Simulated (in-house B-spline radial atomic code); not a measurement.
**Ra⁶⁶⁺: excited configurations**

Wanted: excitation energies of Ra⁶⁶⁺ as differences of total energies (ΔSCF).

Program: in-house B-spline radial atomic code version 1. Level of theory: Dirac-Hartree-Fock, average of configuration, Fermi nucleus, basis-set limit. These are calculated values, not measurements, unless marked.

## (1) What is computed

```
element       : radium (Z = 88)
charge        : +66
electrons     : 22
configuration : [Ar] 3d4
Hamiltonian   : Dirac-Coulomb
nucleus       : Fermi, rms radius 5.721 fm
```

Outer shells as boxes (Hund's rule):

[Ar] 3d4
```
[Ar] core
3d [↑ ][↑ ][↑ ][↑ ][  ]
```

The boxes draw the filling by Hund's rule, which heavy ions in jj coupling don't follow; these runs average over all states of the configuration.

Settings of the run:

```ini
Z = 88
electrons = 22.0
configuration = [Ar] 3d4
hamiltonian = dirac
method = hf
spin_polarised = False
nucleus = fermi
rms_radius = 5.7211
mass_number = 226
atomic_mass = 226.025408186
speed_of_light = 137.035999084
```

From the earlier run of the reference: total energy -20414.367312 hartree. Levels, eight at most:

```tsv
orbital	occupation	energy (eV)	<r> (bohr)
2s1/2	2	-24231.6	0.06006
2p1/2	2	-23519.2	0.04894
2p3/2	4	-20402.6	0.05839
3s1/2	2	-9213.60	0.1504
3p1/2	2	-8913.35	0.1410
3p3/2	4	-8120.05	0.1559
3d3/2	1.6	-7736.93	0.1334
3d5/2	2.4	-7567.18	0.1379
```

## (2) [Ar] 3d3 6s1

Changes to the settings of step 1:

```diff
@@ -2,3 +2,3 @@
 electrons = 22.0
-configuration = [Ar] 3d4
+configuration = [Ar] 3d3 6s1
 hamiltonian = dirac
```

From the run's result record (rounded, not every field):

```text
status: converged
iterations: 7
energy [hartree]: {"total": -20205.7975613, "kinetic": 24946.2203636, "nuclear": -47246.3636103, "coulomb": 2329.08596319, "exact_exchange": -234.740277876}
breit [hartree]: {"gaunt": 30.98146, "retardation": -3.026761, "frequency_dependence": -0.7755529}
qed [hartree]: {"self_energy": 27.82529, "uehling": -6.516323, "wichmann_kroll": 0.3290309}
recoil [hartree]: 0.0325964
total_with_corrections [hartree]: -20156.9478272
orbitals [hartree, bohr; first row names the columns]:
  - ["name", "occ", "eps", "<r>"]
  - ["1s1/2", 2.0, -4035.0816, 0.014563]
  - ["2s1/2", 2.0, -896.39584, 0.060022]
  - ["2p1/2", 2.0, -870.28864, 0.048911]
  - ["2p3/2", 4.0, -755.65097, 0.058338]
  - ["3s1/2", 2.0, -342.66679, 0.14983]
  - ["3p1/2", 2.0, -331.73497, 0.14045]
  - ["3p3/2", 4.0, -302.31608, 0.15517]
  - ["3d3/2", 1.2, -288.89893, 0.13264]
  - ["3d5/2", 1.8, -282.58062, 0.13706]
  - ["6s1/2", 1.0, -71.924098, 0.69836]
sum_r [bohr^k]: {"-1": 536.9932, "1": 2.785799, "2": 0.849969}
energy_minus_base [hartree]: 208.569751
energy_minus_base_with_corrections [hartree]: 208.412138
```

Run time: 0.41 s. Hardware: 1 thread, shared host.

energy_minus_base is the energy less that of the reference run.

## (3) Configuration [Ne] 3s2 3p5 3d4 7s1

Changes to the settings of step 2:

```diff
@@ -2,3 +2,3 @@
 electrons = 22.0
-configuration = [Ar] 3d3 6s1
+configuration = [Ne] 3s2 3p5 3d4 7s1
 hamiltonian = dirac
```

From the record:

```text
status: converged
iterations: 7
energy [hartree]: {"total": -20158.0629038, "kinetic": 24858.076907, "nuclear": -47106.1896644, "coulomb": 2320.01054879, "exact_exchange": -229.960695217}
breit [hartree]: {"gaunt": 30.65385, "retardation": -2.987645, "frequency_dependence": -0.7537754}
qed [hartree]: {"self_energy": 27.74747, "uehling": -6.506972, "wichmann_kroll": 0.3284895}
recoil [hartree]: 0.03245767
total_with_corrections [hartree]: -20109.5490269
orbitals [hartree, bohr; first row names the columns]:
  - ["name", "occ", "eps", "<r>"]
  - ["1s1/2", 2.0, -4036.1876, 0.014561]
  - ["2s1/2", 2.0, -896.46906, 0.060013]
  - ["2p1/2", 2.0, -870.45883, 0.048939]
  - ["2p3/2", 4.0, -755.72095, 0.058387]
  - ["3s1/2", 2.0, -342.49124, 0.14992]
  - ["3p1/2", 1.6667, -331.98708, 0.14046]
  - ["3p3/2", 3.3333, -302.62853, 0.15516]
  - ["3d3/2", 1.6, -288.79979, 0.13274]
  - ["3d5/2", 2.4, -282.50615, 0.13716]
  - ["7s1/2", 1.0, -51.747817, 0.97057]
sum_r [bohr^k]: {"-1": 535.4002, "1": 3.043859, "2": 1.351471}
energy_minus_base [hartree]: 256.304408
energy_minus_base_with_corrections [hartree]: 255.810939
```

Wall time 0.46 s (1 thread, shared host).

## (4) Run with [Ar] 3d3 5p1

Changes to the settings of step 3:

```diff
@@ -2,3 +2,3 @@
 electrons = 22.0
-configuration = [Ne] 3s2 3p5 3d4 7s1
+configuration = [Ar] 3d3 5p1
 hamiltonian = dirac
```

From the record:

```text
status: converged
iterations: 7
energy [hartree]: {"total": -20234.8137365, "kinetic": 24973.2926535, "nuclear": -47318.47824, "coulomb": 2345.30115559, "exact_exchange": -234.929305663}
breit [hartree]: {"gaunt": 31.04224, "retardation": -3.038943, "frequency_dependence": -0.7803067}
qed [hartree]: {"self_energy": 27.79225, "uehling": -6.506917, "wichmann_kroll": 0.328597}
recoil [hartree]: 0.03256891
total_with_corrections [hartree]: -20185.944251
orbitals [hartree, bohr; first row names the columns]:
  - ["name", "occ", "eps", "<r>"]
  - ["1s1/2", 2.0, -4034.1493, 0.014563]
  - ["2s1/2", 2.0, -895.56423, 0.060028]
  - ["2p1/2", 2.0, -869.4566, 0.048914]
  - ["2p3/2", 4.0, -754.83804, 0.058342]
  - ["3s1/2", 2.0, -341.96511, 0.14987]
  - ["3p1/2", 2.0, -331.04605, 0.14048]
  - ["3p3/2", 4.0, -301.6428, 0.1552]
  - ["3d3/2", 1.2, -288.19273, 0.13268]
  - ["3d5/2", 1.8, -281.87973, 0.1371]
  - ["5p1/2", 0.33333, -104.45159, 0.46648]
  - ["5p3/2", 0.66667, -99.185851, 0.49215]
sum_r [bohr^k]: {"-1": 537.8125, "1": 2.571469, "2": 0.5683123}
energy_minus_base [hartree]: 179.553576
energy_minus_base_with_corrections [hartree]: 179.415714
```

It took 0.43 s on 1 thread, shared host.

Radial density 4πr²n(r) and radial functions P(r) = rR(r):

```tsv
r (bohr)	4πr²n	3d5/2	5p3/2
0.00126	24.55	0.0001	0.0074
0.00184	39.71	0.0003	0.0148
0.00269	61.29	0.0009	0.0293
0.00393	88.20	0.0027	0.0568
0.00575	115.2	0.0078	0.1073
0.00841	131.5	0.0220	0.1948
0.0123	128.5	0.0602	0.3325
0.0180	116.5	0.1568	0.5156
0.0263	126.3	0.3789	0.6802
0.0385	155.2	0.8314	0.6583
0.0563	136.3	1.5758	0.2201
0.0823	85.38	2.4328	-0.5806
0.120	90.94	2.8059	-0.8997
0.176	64.66	2.1269	0.2307
0.257	12.85	0.8843	1.2116
0.377	0.8312	0.1486	-0.5741
0.551	3.044	0.0069	-1.7683
0.805	0.2512	0.0000	-0.5388
1.18	0.0004280	0.0000	-0.0232
1.72	3.679e-09	0.0000	-0.0001
```

Clear maxima of the radial density (full grid of the record): 0.010, 0.038, 0.12, 0.55 bohr.

X-ray form factor of the spherical density:

```tsv
sinθ/λ (1/Å)	f (electrons)
0	22.000
0.1	21.958
0.2	21.835
0.3	21.636
0.4	21.371
0.6	20.684
0.8	19.867
1	18.992
1.4	17.200
1.8	15.341
2.5	12.032
4	7.351
6	5.094
```

## (5) [Ne] 3s2 3p5 3d4 5g1

Changes to the settings of step 4:

```diff
@@ -2,3 +2,3 @@
 electrons = 22.0
-configuration = [Ar] 3d3 5p1
+configuration = [Ne] 3s2 3p5 3d4 5g1
 hamiltonian = dirac
```

From the record:

```text
status: converged
iterations: 7
energy [hartree]: {"total": -20196.6424526, "kinetic": 24890.5438137, "nuclear": -47205.2691991, "coulomb": 2347.96025852, "exact_exchange": -229.877325699}
breit [hartree]: {"gaunt": 30.62738, "retardation": -2.984052, "frequency_dependence": -0.7541544}
qed [hartree]: {"self_energy": 27.72087, "uehling": -6.500829, "wichmann_kroll": 0.3281953}
recoil [hartree]: 0.03255897
total_with_corrections [hartree]: -20148.1724844
orbitals [hartree, bohr; first row names the columns]:
  - ["name", "occ", "eps", "<r>"]
  - ["1s1/2", 2.0, -4034.9514, 0.014561]
  - ["2s1/2", 2.0, -895.14872, 0.060012]
  - ["2p1/2", 2.0, -869.16226, 0.048937]
  - ["2p3/2", 4.0, -754.41124, 0.058384]
  - ["3s1/2", 2.0, -341.10793, 0.14993]
  - ["3p1/2", 1.6667, -330.61691, 0.14046]
  - ["3p3/2", 3.3333, -301.25631, 0.15517]
  - ["3d3/2", 1.6, -287.43492, 0.13274]
  - ["3d5/2", 2.4, -281.13949, 0.13716]
  - ["5g7/2", 0.44444, -90.449705, 0.4045]
  - ["5g9/2", 0.55556, -90.229569, 0.4062]
sum_r [bohr^k]: {"-1": 536.526, "1": 2.478737, "2": 0.479278}
energy_minus_base [hartree]: 217.72486
energy_minus_base_with_corrections [hartree]: 217.187481
```

Wall time 0.6 s (1 thread, shared host).

## (6) Configuration [Ne] 3s2 3p5 3d4 4f1

Changes to the settings of step 5:

```diff
@@ -2,3 +2,3 @@
 electrons = 22.0
-configuration = [Ne] 3s2 3p5 3d4 5g1
+configuration = [Ne] 3s2 3p5 3d4 4f1
 hamiltonian = dirac
```

From the record:

```text
status: converged
iterations: 7
energy [hartree]: {"total": -20250.7125262, "kinetic": 24944.862659, "nuclear": -47344.9976156, "coulomb": 2380.21587836, "exact_exchange": -230.793447896}
breit [hartree]: {"gaunt": 30.65689, "retardation": -2.991499, "frequency_dependence": -0.753603}
qed [hartree]: {"self_energy": 27.71799, "uehling": -6.500315, "wichmann_kroll": 0.3281694}
recoil [hartree]: 0.0325765
total_with_corrections [hartree]: -20202.2223234
orbitals [hartree, bohr; first row names the columns]:
  - ["name", "occ", "eps", "<r>"]
  - ["1s1/2", 2.0, -4033.3499, 0.014561]
  - ["2s1/2", 2.0, -893.52875, 0.060013]
  - ["2p1/2", 2.0, -867.54403, 0.048937]
  - ["2p3/2", 4.0, -752.79292, 0.058386]
  - ["3s1/2", 2.0, -339.73188, 0.15007]
  - ["3p1/2", 1.6667, -329.21207, 0.1406]
  - ["3p3/2", 3.3333, -299.92068, 0.15536]
  - ["3d3/2", 1.6, -286.01354, 0.13292]
  - ["3d5/2", 2.4, -279.73368, 0.13736]
  - ["4f5/2", 0.42857, -144.89026, 0.25417]
  - ["4f7/2", 0.57143, -144.03997, 0.25676]
sum_r [bohr^k]: {"-1": 538.1138, "1": 2.330894, "2": 0.3733992}
energy_minus_base [hartree]: 163.654786
energy_minus_base_with_corrections [hartree]: 163.137642
```

Run time: 0.55 s. Hardware: 1 thread, shared host.

## (7) The excitation energies

| net move | configuration | energy above the reference (eV) | with Breit, QED, recoil (eV) | largest <r> (bohr) |
| --- | --- | --- | --- | --- |
| 3p → 4f | [Ne] 3s2 3p5 3d4 4f1 | 4453.27 | 4439.20 | 0.257 |
| 3d → 5p | [Ar] 3d3 5p1 | 4885.90 | 4882.15 | 0.492 |
| 3d → 6s | [Ar] 3d3 6s1 | 5675.47 | 5671.18 | 0.698 |
| 3p → 5g | [Ne] 3s2 3p5 3d4 5g1 | 5924.60 | 5909.97 | 0.406 |
| 3p → 7s | [Ne] 3s2 3p5 3d4 7s1 | 6974.40 | 6960.97 | 0.971 |

Quantum defects of the promoted electron, δ = n − ζ/√(−2ε) with ζ = 67 and ε its orbital energy in hartree:

| promotion | δ |
| --- | --- |
| 3p → 4f | 0.058 |
| 3d → 5p | 0.285 |
| 3d → 6s | 0.414 |
| 3p → 5g | 0.015 |
| 3p → 7s | 0.414 |

At the bottom stands 3p → 4f (4453.27 eV), at the top 3p → 7s (6974.40 eV). Of those tabulated, the defect is largest for 7s (0.41) and least for 5g (0.02); at this charge much of the defect is relativistic. These are averages over configurations, without correlation, not spectroscopic levels.
